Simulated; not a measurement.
# Bi2Se3 (Guanajuatite): structure and electronic properties, part 2 of 2

The task, for Bi2Se3 (Guanajuatite): relax cell and atoms.

DFT LDA, scalar-relativistic, plane waves, PAW. The steps go on from the part before.

## Step 4: Relaxing cell and atoms

A COD entry behind a cell of this session may itself be a prediction, so a difference from it is no test against experiment.

Input file input.yaml:

```yaml
crystal:
  lattice:
    - [11.5220314779, 0.0, 0.0]
    - [0.0, 4.0750383597, 0.0]
    - [0.0, 0.0, 11.3123893246]
  atoms:
    - { symbol: Bi, position: [0.5031673678, 0.25, 0.1718724425] }
    - { symbol: Bi, position: [0.9968326322, 0.75, 0.6718724425] }
    - { symbol: Bi, position: [0.0031673678, 0.25, 0.3281275575] }
    - { symbol: Bi, position: [0.4968326322, 0.75, 0.8281275575] }
    - { symbol: Bi, position: [0.6626907175, 0.75, 0.4630272468] }
    - { symbol: Bi, position: [0.8373092825, 0.25, 0.9630272468] }
    - { symbol: Bi, position: [0.1626907175, 0.75, 0.0369727532] }
    - { symbol: Bi, position: [0.3373092825, 0.25, 0.5369727532] }
    - { symbol: Se, position: [0.6269320426, 0.75, 0.0557635921] }
    - { symbol: Se, position: [0.8730679574, 0.25, 0.5557635921] }
    - { symbol: Se, position: [0.1269320426, 0.75, 0.4442364079] }
    - { symbol: Se, position: [0.3730679574, 0.25, 0.9442364079] }
    - { symbol: Se, position: [0.7202719541, 0.25, 0.2992159241] }
    - { symbol: Se, position: [0.7797280459, 0.75, 0.7992159241] }
    - { symbol: Se, position: [0.2202719541, 0.25, 0.2007840759] }
    - { symbol: Se, position: [0.2797280459, 0.75, 0.7007840759] }
    - { symbol: Se, position: [0.4444132947, 0.75, 0.3669013726] }
    - { symbol: Se, position: [0.0555867053, 0.25, 0.8669013726] }
    - { symbol: Se, position: [0.9444132947, 0.75, 0.1330986274] }
    - { symbol: Se, position: [0.5555867053, 0.25, 0.6330986274] }
basis:
  ecutwfc: 420
kpoints:
  mp_grid: { grid: [4, 8, 4] }
hamiltonian:
  xc: lda
scf:
  occupations: { method: gaussian, width: 0.02 }
output:
  forces: true
  stress: true
  eigenvalues: true
  write_density: true
  write_potential: true
  elf: true
  volumetric_format: npy
relax:
  adjacent_minimum: "off"
  f_tol: 0.005
  max_steps: 80
  cell: { stress_tol: 0.05 }
```

Command:

```sh
dft run input.yaml --threads 8 --pin off --max-ram 22528MiB --backend cpu --events-out ev --progress --plain --runs-dir out
```

What it wrote:

```text
Warning: RAYON_NUM_THREADS=8 ignored (pool sized by the plan → 8); use --threads N
Engine: dft, x86_64-unknown-linux-gnu
Pseudopotentials: kind: paw
Pseudopotential: Bi, paw, valence charge 15, recommended cutoff 420 eV (normal), Bi.paw
Pseudopotential: Se, paw, valence charge 16, recommended cutoff 420 eV (normal), Se.paw
Functional definition: SPW92
  exchange = slater_x
  correlation = pw_c
Crystal: 20 atoms, lattice volume = 531.147 Å³
Basis set: ecut = 420 eV, 10371 PW (Γ)
Bands: 188, of which v1, the nominal top of the filled ones, is band 156 counted from 1 (155 counted from 0)
Symmetry: 8 space group operations
Space group: Pnma (ITA 62), of the structure as read, at distance tolerance 8.1e-5 Å
k-points: 45 of 128
Non-local potential: Bi, projectors of the file, l = 0: 2, l = 1: 2, l = 2: 2, l = 3: 2
Non-local potential: Se, projectors of the file, l = 0: 2, l = 1: 2, l = 2: 3, l = 3: 1
PAW form: soft (Blöchl's): semilocal exchange-correlation on the pseudo side does not see the compensation charge
PAW frozen core: Bi, regenerated for the run's functional, and the local potential with it (the file was generated under x = pbe(κ = 0.804, μ = 0.2195149727645171), c = pbe(β = 0.06672455060314922))
PAW frozen core: Se, regenerated for the run's functional, and the local potential with it (the file was generated under x = pbe(κ = 0.804, μ = 0.2195149727645171), c = pbe(β = 0.06672455060314922))
PAW one-centre angular grid: Bi, 590 points (default); XC on 64 Gauss nodes
PAW one-centre angular grid: Se, 590 points (default); XC on 64 Gauss nodes
Initial density: superposition of atomic densities (neutral atoms: chi_scale 0, normalization atom), corrected by the library's trained network
Initial wavefunctions: pseudopotential atomic-orbital guess
Functional: x = slater, c = lda
SCF iter   1: F=—  HF=-161293.012428 eV  |F-HF|=—  |Δ(HF+E_count)|=         —  Δρ=4.56e-3  dr2=8.08e-2  ethr=1.77e-3  ⟨swp⟩=6.0  Hψ=32525  notcnv=0  defer=189
preconditioner: auto → Resta (q_TF=auto, 2.497 Å⁻¹)  ε∞=4.2  [insulator: Δε(μ)=0.805 eV  Ē_g=9.527 eV  σ=0.020 eV  W_gap=1.00  n_scr=142 (ndim 8)  ℏωp=17.1 eV  f_vac=0.021  D(μ)=0.00/eV (n_scr^D=0)  ε∞_Penn≈4.2]
SCF iter   2: F=—  HF=-161292.991207 eV  |F-HF|=—  |Δ(HF+E_count)|=   2.12e-2  Δρ=2.49e-3  dr2=1.89e-2  ethr=2.59e-5  ⟨swp⟩=2.0  Hψ=10059  notcnv=0  defer=1146
SCF iter   3: F=—  HF=-161292.986964 eV  |F-HF|=—  |Δ(HF+E_count)|=   4.24e-3  Δρ=4.65e-4  dr2=1.21e-3  ethr=6.06e-6  ⟨swp⟩=3.0  Hψ=12225  notcnv=0  defer=1146
SCF iter   4: F=—  HF=-161292.986654 eV  |F-HF|=—  |Δ(HF+E_count)|=   3.10e-4  Δρ=1.20e-4  dr2=7.63e-5  ethr=3.87e-7  ⟨swp⟩=2.0  Hψ=14333  notcnv=0  defer=1146
SCF iter   5: F=—  HF=-161292.986557 eV  |F-HF|=—  |Δ(HF+E_count)|=   9.66e-5  Δρ=3.57e-5  dr2=1.47e-5  ethr=2.45e-8  ⟨swp⟩=2.0  Hψ=14334  notcnv=0  defer=1146
SCF iter   6: F=—  HF=-161292.986553 eV  |F-HF|=—  |Δ(HF+E_count)|=   3.62e-6  Δρ=1.44e-5  dr2=1.16e-6  ethr=4.72e-9  ⟨swp⟩=2.0  Hψ=14334  notcnv=0  defer=1146
SCF iter   7: F=—  HF=-161292.986554 eV  |F-HF|=—  |Δ(HF+E_count)|=   2.15e-7  Δρ=4.26e-6  dr2=1.45e-7  ethr=3.71e-10  ⟨swp⟩=2.0  Hψ=14334  notcnv=0  defer=1146
SCF iter   8: F=-161292.986554 eV  HF=-161292.986554 eV  |F-HF|=3.96e-9  |Δ(HF+E_count)|=   3.90e-8  Δρ=1.43e-6  dr2=1.59e-8  ethr=3.21e-11  ⟨swp⟩=14.3  Hψ=68019  notcnv=0
SCF 1 converged in 8 iterations: F = -161292.986554 eV  dr2 = 1.59e-8
relax step   1: F+E_penalty+E_count = -161292.98655361 eV  Δ(F+E_penalty+E_count) = +0.000e0 eV  max|allowed force component| = 2.021e-2 eV/Å  Δτ_max = 0.0000 Å  P = -0.042 GPa  Ω = 531.147 Å³  (8 SCF iters, dr2 threshold 1.00e-7 eV, accepted)
[... 13 lines left out ...]
relax step   2: F+E_penalty+E_count = -161292.98679236 eV  Δ(F+E_penalty+E_count) = -2.387e-4 eV  max|allowed force component| = 2.396e-2 eV/Å  Δτ_max = 0.0115 Å  P = +0.047 GPa  Ω = 530.652 Å³  energy of the carried Pulay correction = +9.686e-5 eV  (6 SCF iters, dr2 threshold 2.55e-8 eV, accepted)
[... 10 lines left out ...]
relax step   3: F+E_penalty+E_count = -161292.98712985 eV  Δ(F+E_penalty+E_count) = -3.375e-4 eV  max|allowed force component| = 3.489e-3 eV/Å  Δτ_max = 0.0047 Å  P = +0.001 GPa  Ω = 530.826 Å³  energy of the carried Pulay correction = +6.282e-5 eV  (5 SCF iters, dr2 threshold 3.59e-8 eV, accepted)
[... 8 lines left out ...]
relax step   4: F+E_penalty+E_count = -161292.98707465 eV  Δ(F+E_penalty+E_count) = +5.521e-5 eV  max|allowed force component| = 3.482e-3 eV/Å  Δτ_max = 0.0000 Å  P = +0.001 GPa  Ω = 530.826 Å³  stress off target by 4.10e-3 GPa  SCF on the basis re-selected at this cell (its energy is not comparable with the rows above)  (5 SCF iters)
basis re-selected at this cell: Δ(F+E_penalty+E_count) = +5.521e-5 eV, ΔP = +0.000 GPa vs the last step (what re-selecting the basis moved, of the pressure what is left beyond the Pulay correction that the steps carried, after the strain that the cell walked since its last selection, with what the two solves' SCF thresholds leave and, on support functions, any second-order correction that the steps lacked; it is no measure of the basis error at this ecutwfc). This SCF's stress stands 4.10e-3 GPa from its target on what of the cell is left free (relax.cell.stress_tol is 5.00e-2 GPa) and its largest allowed force component is 3.48e-3 eV/Å (relax.f_tol is 5.00e-3 eV/Å): within both
SCF converged after 5 iterations
Free energy (F): -161292.987075 eV
Harris-Foulkes:  -161292.987075 eV  (|F-HF|=2.91e-11)
Internal energy: -161292.987075 eV  (E = F + TS)
E sigma→0 (E₀):  -161292.987075 eV
Fermi energy:    9.759360 eV
--- Per-component energies (eV) ---
  E_band       = -5174.400283
  E_kinetic    = 3856.149913
  E_local      = -40206.723899  (includes V_loc(G=0)·N_el)
  E_nonlocal   = -2544.955570
  E_hartree    = 17911.414248
  E_xc         = -2458.606946
  E_vxc        = -2352.725367  (∫ρ·V_xc dr)
  E_paw        = -104742.843368  (= ΣΔE_a)
  E_vpaw       = 251.037247  (= ΣTr[D̂ρ^β])
  E_aug_tail   = -0.011430  (compensation charges beyond the density's cutoff)
  E_ewald      = -33133.979291
  E_core_change = 26.569269  (= ΣΔE_core)
  E_smearing   = -0.000000  (= −TS)
  E_closure    = 0.000000  (closes the sum)
  Σ components = -161292.987075   (vs F -161292.987075, Δ=0.00e0)
--- Forces (eV/Å), atoms counted from 1 ---
  atom   1  Bi    -0.00321901    -0.00000000     0.00071685
  atom   2  Bi     0.00321901     0.00000000     0.00071685
  atom   3  Bi    -0.00321901    -0.00000000    -0.00071685
  atom   4  Bi     0.00321901     0.00000000    -0.00071685
  atom   5  Bi     0.00211503    -0.00000000     0.00348237
  atom   6  Bi    -0.00211503     0.00000000     0.00348237
  atom   7  Bi     0.00211503    -0.00000000    -0.00348237
  atom   8  Bi    -0.00211503     0.00000000    -0.00348237
  atom   9  Se     0.00107149     0.00000000    -0.00092181
  atom  10  Se    -0.00107149     0.00000000    -0.00092181
  atom  11  Se     0.00107149     0.00000000     0.00092181
  atom  12  Se    -0.00107149     0.00000000     0.00092181
  atom  13  Se     0.00198062     0.00000000    -0.00172976
  atom  14  Se    -0.00198062     0.00000000    -0.00172976
  atom  15  Se     0.00198062     0.00000000     0.00172976
  atom  16  Se    -0.00198062     0.00000000     0.00172976
  atom  17  Se    -0.00136872     0.00000000     0.00043762
  atom  18  Se     0.00136872     0.00000000     0.00043762
  atom  19  Se    -0.00136872     0.00000000    -0.00043762
  atom  20  Se     0.00136872     0.00000000    -0.00043762
  max |Σ_I F_I| component: 4.77e-18 eV/Å
--- Stress (GPa, compression-positive) ---
        0.000022      -0.000000      -0.000000
       -0.000000      -0.000708       0.000000
       -0.000000       0.000000       0.004099
  P = ⅓ Tr σ = 0.0011 GPa (0.011 kbar)
--- Band table (eV; the first three rows and the last of 45) ---
  k-point 0: bands = ["-37.8254", "-37.8254", "-37.8253", "-37.8253", "-37.8179", "-37.8179", "-37.8177", "-37.8177", "-37.7957", "-37.7957", "-37.7956", "-37.7956", "-37.7784", "-37.7784", "-37.7784", "-37.7784", "-37.7769", "-37.7769", "-37.7769", "-37.7769", "-37.7721", "-37.7721", "-37.7720", "-37.7719", "-37.7666", "-37.7666", "-37.7665", "-37.7665", "-37.7624", "-37.7624", "-37.7624", "-37.7624", "-37.7608", "-37.7608", "-37.7608", "-37.7608", "-37.7561", "-37.7560", "-37.7560", "-37.7560", "-37.7549", "-37.7549", "-37.7549", "-37.7549", "-37.7513", "-37.7513", "-37.7513", "-37.7513", "-37.6987", "-37.6987", "-37.6987", "-37.6987", "-37.6935", "-37.6935", "-37.6932", "-37.6932", "-37.6789", "-37.6789", "-37.6788", "-37.6788", "-13.3161", "-13.3149", "-13.3102", "-13.3099", "-13.3069", "-13.3055", "-13.3017", "-13.3016", "-13.3015", "-13.3010", "-13.2987", "-13.2987", "-13.2849", "-13.2845", "-13.2838", "-13.2828", "-13.2805", "-13.2794", "-13.2792", "-13.2779", "-13.2767", "-13.2757", "-13.2753", "-13.2750", "-13.2730", "-13.2727", "-13.2724", "-13.2709", "-13.2681", "-13.2680", "-13.2645", "-13.2625", "-13.2563", "-13.2555", "-13.2534", "-13.2531", "-13.2519", "-13.2516", "-13.2498", "-13.2497", "-5.0834", "-4.5475", "-4.2443", "-4.1599", "-4.1302", "-3.7199", "-3.3611", "-3.2181", "-3.0868", "-2.6495", "-2.6477", "-2.6000", "-0.8579", "-0.8312", "-0.6176", "-0.4161", "-0.3831", "-0.0742", "0.5253", "1.2904", "4.4039", "5.0911", "5.3225", "5.3554", "6.0213", "6.0509", "6.0544", "6.1075", "6.4191", "6.6648", "6.8457", "6.9003", "6.9480", "6.9946", "7.1206", "7.1607", "7.2280", "7.5767", "7.6012", "7.6335", "7.7765", "7.9927", "8.0508", "8.2338", "8.2342", "8.3834", "8.4291", "8.6172", "8.6364", "8.6763", "8.6770", "8.7157", "8.9374", "9.0204", "9.2259", "9.2771", "10.1910", "10.7445", "10.7488", "11.0704", "11.2589", "11.2714", "11.4704", "11.5638", "11.6974", "11.7776", "12.0814", "12.0966", "12.2232", "12.3580", "12.4163", "12.4934", "12.5569", "12.7175", "12.9111", "12.9331", "13.6215", "13.9469", "13.9737", "14.0842", "14.4314", "14.4569", "15.3579", "15.5544", "15.5772", "15.9388", "15.9789", "16.7916"]
[... 3 lines left out ...]
--- Relaxed structure (3 steps of the walk, 3 accepted, 1 SCFs on fresh bases) ---
  F+E_penalty+E_count = -161292.98707465 eV   max|allowed force component| = 3.482e-3 eV/Å   (the final SCF, on the basis selected at the relaxed cell)
  cell:  # Å, volume = 530.8262 Å³
    - [11.512606794408383, -1.370043994621024e-34, -1.0275329959657679e-34]
    - [-2.4227419631971197e-35, 4.078164945725499, -9.690967852788479e-35]
    - [-1.0088371409618786e-34, -2.6902323758983433e-34, 11.306127178574423]
  atoms:
    - { symbol: Bi, position: [0.5032436878823521, 0.25, 0.17210142640918633] }
    - { symbol: Bi, position: [0.996756312117648, 0.7500000000000001, 0.6721014264091862] }
    - { symbol: Bi, position: [0.0032436878823519817, 0.25, 0.3278985735908136] }
    - { symbol: Bi, position: [0.496756312117648, 0.7500000000000001, 0.8278985735908136] }
    - { symbol: Bi, position: [0.6627634024217655, 0.7500000000000001, 0.46335483811703526] }
    - { symbol: Bi, position: [0.8372365975782344, 0.25, 0.9633548381170353] }
    - { symbol: Bi, position: [0.1627634024217655, 0.7500000000000001, 0.03664516188296462] }
    - { symbol: Bi, position: [0.33723659757823443, 0.25, 0.5366451618829646] }
    - { symbol: Se, position: [0.62684264250512, 0.7500000000000001, 0.055719290197471905] }
    - { symbol: Se, position: [0.8731573574948798, 0.25, 0.5557192901974719] }
    - { symbol: Se, position: [0.12684264250512012, 0.7500000000000001, 0.4442807098025281] }
    - { symbol: Se, position: [0.3731573574948799, 0.25, 0.9442807098025279] }
    - { symbol: Se, position: [0.7205589718772931, 0.25, 0.2997422398524784] }
    - { symbol: Se, position: [0.7794410281227068, 0.7500000000000001, 0.7997422398524785] }
    - { symbol: Se, position: [0.22055897187729326, 0.25, 0.20025776014752153] }
    - { symbol: Se, position: [0.2794410281227067, 0.7500000000000001, 0.7002577601475215] }
    - { symbol: Se, position: [0.44453046201049534, 0.7500000000000001, 0.36686941005629525] }
    - { symbol: Se, position: [0.055469537989504616, 0.25, 0.8668694100562951] }
    - { symbol: Se, position: [0.9445304620104953, 0.7500000000000001, 0.1331305899437047] }
    - { symbol: Se, position: [0.5554695379895046, 0.25, 0.6331305899437046] }
```

Wall time 4.5 min (8 threads of Intel Xeon at 2.50GHz (Skylake/Cascade Lake), shared host); peak memory 5.6 GiB.

The steps of the relaxation:

| step | energy from step 1 (eV/cell) | largest force component (eV/Å) | pressure (GPa) | volume (Å³) |
| --- | --- | --- | --- | --- |
| 1 | 0.0000 | 0.0202 | -0.04 | 531.15 |
| 2 | -0.0002 | 0.0240 | 0.05 | 530.65 |
| 3 | -0.0006 | 0.0035 | 0.00 | 530.83 |
| 4 | -0.0005 | 0.0035 | 0.00 | 530.83 |

Step 1 is the start. Step 4 repeats the geometry before it on a plane-wave basis chosen anew for that cell, so its energy need not be comparable with the rows above.

|  | before | after | change |
| --- | --- | --- | --- |
| a (Å) | 11.522 | 11.513 | -0.1 % |
| b (Å) | 4.075 | 4.078 | +0.1 % |
| c (Å) | 11.312 | 11.306 | -0.1 % |
| volume (Å³/atom) | 26.56 | 26.54 | -0.1 % |
| shortest distance (Å) | 2.740 | 2.739 | 0.0 % |
| space group (0.01 Å) | Pnma | Pnma | same |

The run keeps the 8 symmetry operations of the start, so it could not have lowered the symmetry.

Density in a lattice plane of the grid's cell (edges 11.51 and 11.31 Å, at 0.250 of the third edge), which holds Bi and Se.

Values in e/Å³, 12 rows by 12 columns:
```
0.87 2.44 0.16 0.14 4.55 3.38 0.13 0.02 0.03 0.40 4.43 0.61
1.30 6.43 0.17 0.04 0.18 0.20 0.08 0.03 0.02 0.07 0.14 0.13
0.15 0.18 0.04 0.03 0.04 0.04 0.15 0.19 0.04 0.03 0.04 0.04
0.08 0.03 0.02 0.07 0.13 0.13 1.27 5.89 0.17 0.04 0.18 0.20
0.13 0.02 0.03 0.40 4.44 0.61 0.88 2.52 0.16 0.14 4.63 3.44
0.12 0.04 0.05 0.53 5.45 0.65 0.11 0.12 0.07 0.12 1.24 1.13
0.70 0.19 0.05 0.07 0.18 0.10 0.04 0.04 0.17 0.19 0.11 0.24
7.94 0.96 0.11 0.09 0.04 0.05 0.06 0.10 1.52 5.64 0.22 0.73
1.23 0.32 0.98 2.37 0.16 0.21 1.22 0.32 0.99 2.45 0.16 0.21
0.07 0.10 1.58 6.17 0.21 0.71 7.77 0.94 0.12 0.10 0.04 0.05
0.04 0.05 0.17 0.19 0.11 0.24 0.67 0.19 0.05 0.07 0.19 0.10
0.11 0.11 0.06 0.11 1.11 1.04 0.12 0.04 0.05 0.53 5.50 0.64
```
Columns run along the first of these edges and rows up along the second, over one cell in 12 and 12 even steps from the bottom left corner. Atoms in the plane (fractional): Bi at (0.50, 0.17), Bi at (0.00, 0.33), Bi at (0.84, 0.96), Bi at (0.34, 0.54), Se at (0.87, 0.56), Se at (0.37, 0.94), Se at (0.72, 0.30), Se at (0.22, 0.20), Se at (0.06, 0.87), Se at (0.56, 0.63).

ELF in the same plane.

Ten even steps from ' ' (0.01) to '@' (0.83):
```
%%%%@@%%::  **@@##..**%%++        --++::::::==++
@@++##@@**  ==@@@@##%%%%==        ..==++======##
%%--++@@##  ..**%%%%##++..          ..::::::--%%
%%@@@@%%==      ..::::..  ....              ..**
==####==              ..==####==              ..
  ....              ..**%%@@@@%%==      ..::....
..          ..::--::--%%%%::++@@##  ..**%%%%##++
==        ..==++======##@@++##@@**  ==@@@@##%%%%
++        --++--::::==++##%%@@##::  ++@@##..**%%
--        --++==..--==::::====::    ::%%@@%%@@%%
::::..    ..==++++++--..        ......::++####==
++==--..      ::::..          --####**--....--==
  ::==::......              ::##%%##%%@@==::++--
  ::==--##%%@@##..    ::::::--%%%%..==@@##::++--
++++--##@@%%@@@@**..--++++++--##@@%%@@@@**..--++
::::--%%%%..++@@##::++--..::==--##%%@@##..    ::
    ::##%%##%%%%==::++--..::==::......          
      --####**--..::--======--..      ::::....  
        ......::++%%##==::::..    ..==++++++--..
::====::    ::%%@@@@@@%%--        --++==..--==::
```
Columns run along the first of these edges and rows up along the second, over one cell in 24 and 20 even steps from the bottom left corner. Atoms in the plane (fractional): Bi at (0.50, 0.17), Bi at (0.00, 0.33), Bi at (0.84, 0.96), Bi at (0.34, 0.54), Se at (0.87, 0.56), Se at (0.37, 0.94), Se at (0.72, 0.30), Se at (0.22, 0.20), Se at (0.06, 0.87), Se at (0.56, 0.63).

Both are smooth fields of the valence electrons: close to the nuclei they are not physical.

The highest ELF values outside the cores: 0.85 beside Se, off the lines to its neighbours, 0.8 Å from Se; 0.84 in the shell around Se, 0.9 Å from Se.

## Step 5: Results

What follows sums up all 2 parts. Changes of volume or cell count from the first structure of part 1.

| quantity | value |
| --- | --- |
| relaxed cell | a = 11.513 Å, b = 4.078 Å, c = 11.306 Å, α = 90.00°, β = 90.00°, γ = 90.00° |
| space group (0.01 Å) | Pnma (No. 62) |
| volume | 26.54 Å³/atom |
| formation energy (elements from runs with the same settings, not shown) | -0.35 eV/atom |

**Reading.** Relaxation lowered the volume by 5.6 %. The shape changed too: the edges of the input's cell moved by -2.7, -0.3, -2.7 %. These runs have no spin-orbit coupling; with Bi it would split and shift bands.
